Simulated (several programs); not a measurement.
**What each method gives for BPO4 (I-4)**

BPO4 (started from an entry of an open crystallographic database), relaxed with r2SCAN in the unnamed code, was computed with several methods. Space group I-4 (No. 82), tetragonal; conventional cell a = 4.352 Å, c = 6.658 Å, 10.51 Å³ an atom. B has 4 O at 1.46 Å; P has 4 O at 1.53 Å; O has 1 B at 1.46 Å and 1 P at 1.53 Å. No spin polarisation and no zero-point or thermal motion.

```cif
data_structure
_symmetry_space_group_name_H-M 'I-4'
_symmetry_Int_Tables_number 82
_cell_length_a 4.3517
_cell_length_b 4.3517
_cell_length_c 6.6579
_cell_angle_alpha 90.000
_cell_angle_beta 90.000
_cell_angle_gamma 90.000
_cell_volume 126.08
loop_
_atom_site_label
_atom_site_type_symbol
_atom_site_symmetry_multiplicity
_atom_site_Wyckoff_symbol
_atom_site_fract_x
_atom_site_fract_y
_atom_site_fract_z
_atom_site_occupancy
B1 B 2 c 0.00000 0.50000 0.25000 1
P1 P 2 a 0.00000 0.00000 0.00000 1
O1 O 8 g 0.13877 0.25865 0.12687 1
```

Gaps and times are for a single point on this cell; volume and bulk modulus come from each method's own relaxation or energy curve at fixed shape, which is too stiff where a cell has free coordinates or axes. Times are rough, from shared hosts (AMD EPYC 7R13 Processor; Arm Neoverse V2; Intel Xeon Platinum 8259CL CPU @ 2.50GHz). A double dagger marks a value from a curve with shape and coordinates held. PM6 (MOPAC), PM7 (MOPAC), GFN1-xTB (tblite), GFN2-xTB (tblite) treat a cluster of cells at its zone centre, which samples few k points: where these miss a band edge, the gap comes out too large for that reason alone. Gaps from k meshes are read at a limited set of points (mesh, symmetry points, PBE's band edges), so each method's own least gap may be somewhat smaller. xTB and the PM methods were fitted mostly to molecules, and can miss a solid's gap by electronvolts. Minimal bases can be far off for gaps. Times of the plane-wave ladder aren't listed, since it ran on unlike processors and cards. GLLB-SC's gap includes the derivative discontinuity. d marks a direct gap, i an indirect one (no mark: not told apart), a dash a value that wasn't computed or didn't pass its checks.

```csv
method,kind,gap (eV),own volume (Å³/atom),bulk modulus (GPa),atoms computed,processor time
PBEsol,semilocal,–,10.66,–,6,–
light PBE (260 eV and a coarse mesh),light plane-wave,7.41 i,–,–,6,1.5 s
GFN1-xTB (tblite),tight binding,11.32,10.91‡,212‡,cluster,–
PM6 (MOPAC),semi-empirical,11.67,–,–,cluster,–
PM7 (MOPAC),semi-empirical,8.69,10.84‡,226‡,cluster,–
GFN2-xTB (tblite),tight binding,9.72,10.70‡,199‡,cluster,–
PBE/SZV (CP2K),small basis,7.90 i,–,–,6,–
PBE,semilocal,7.56 i,10.99,200‡,6,–
LDA,semilocal,7.33 i,10.26,–,6,–
PBE/DZVP (CP2K),small basis,7.85 i,10.88‡,196‡,6,–
r2SCAN,semilocal,8.26 i,10.51,225‡,6,–
GLLB-SC (GPAW),model potential,11.43,–,–,6,–
HSE06,hybrid,9.52 i,–,–,6,–
PBE0,hybrid,10.29 i,–,–,6,–
DDH-PBE0,hybrid,11.74 i,–,–,6,–
r2SCANh,hybrid,9.23 i,–,–,6,–
```

Against HSE06 (9.52 eV) and with closed or daggered gaps left aside, the nearest gap at the points sampled is that of GFN2-xTB (tblite) (+0.20 eV) and the farthest that of DDH-PBE0 (+2.22 eV). HSE06 is only a yardstick of convenience: for gaps this wide it usually falls short of measured ones, so a larger value can be the better one.

Volumes against r2SCAN's: PBEsol +1.4 %, PBE +4.6 %, LDA -2.3 %.
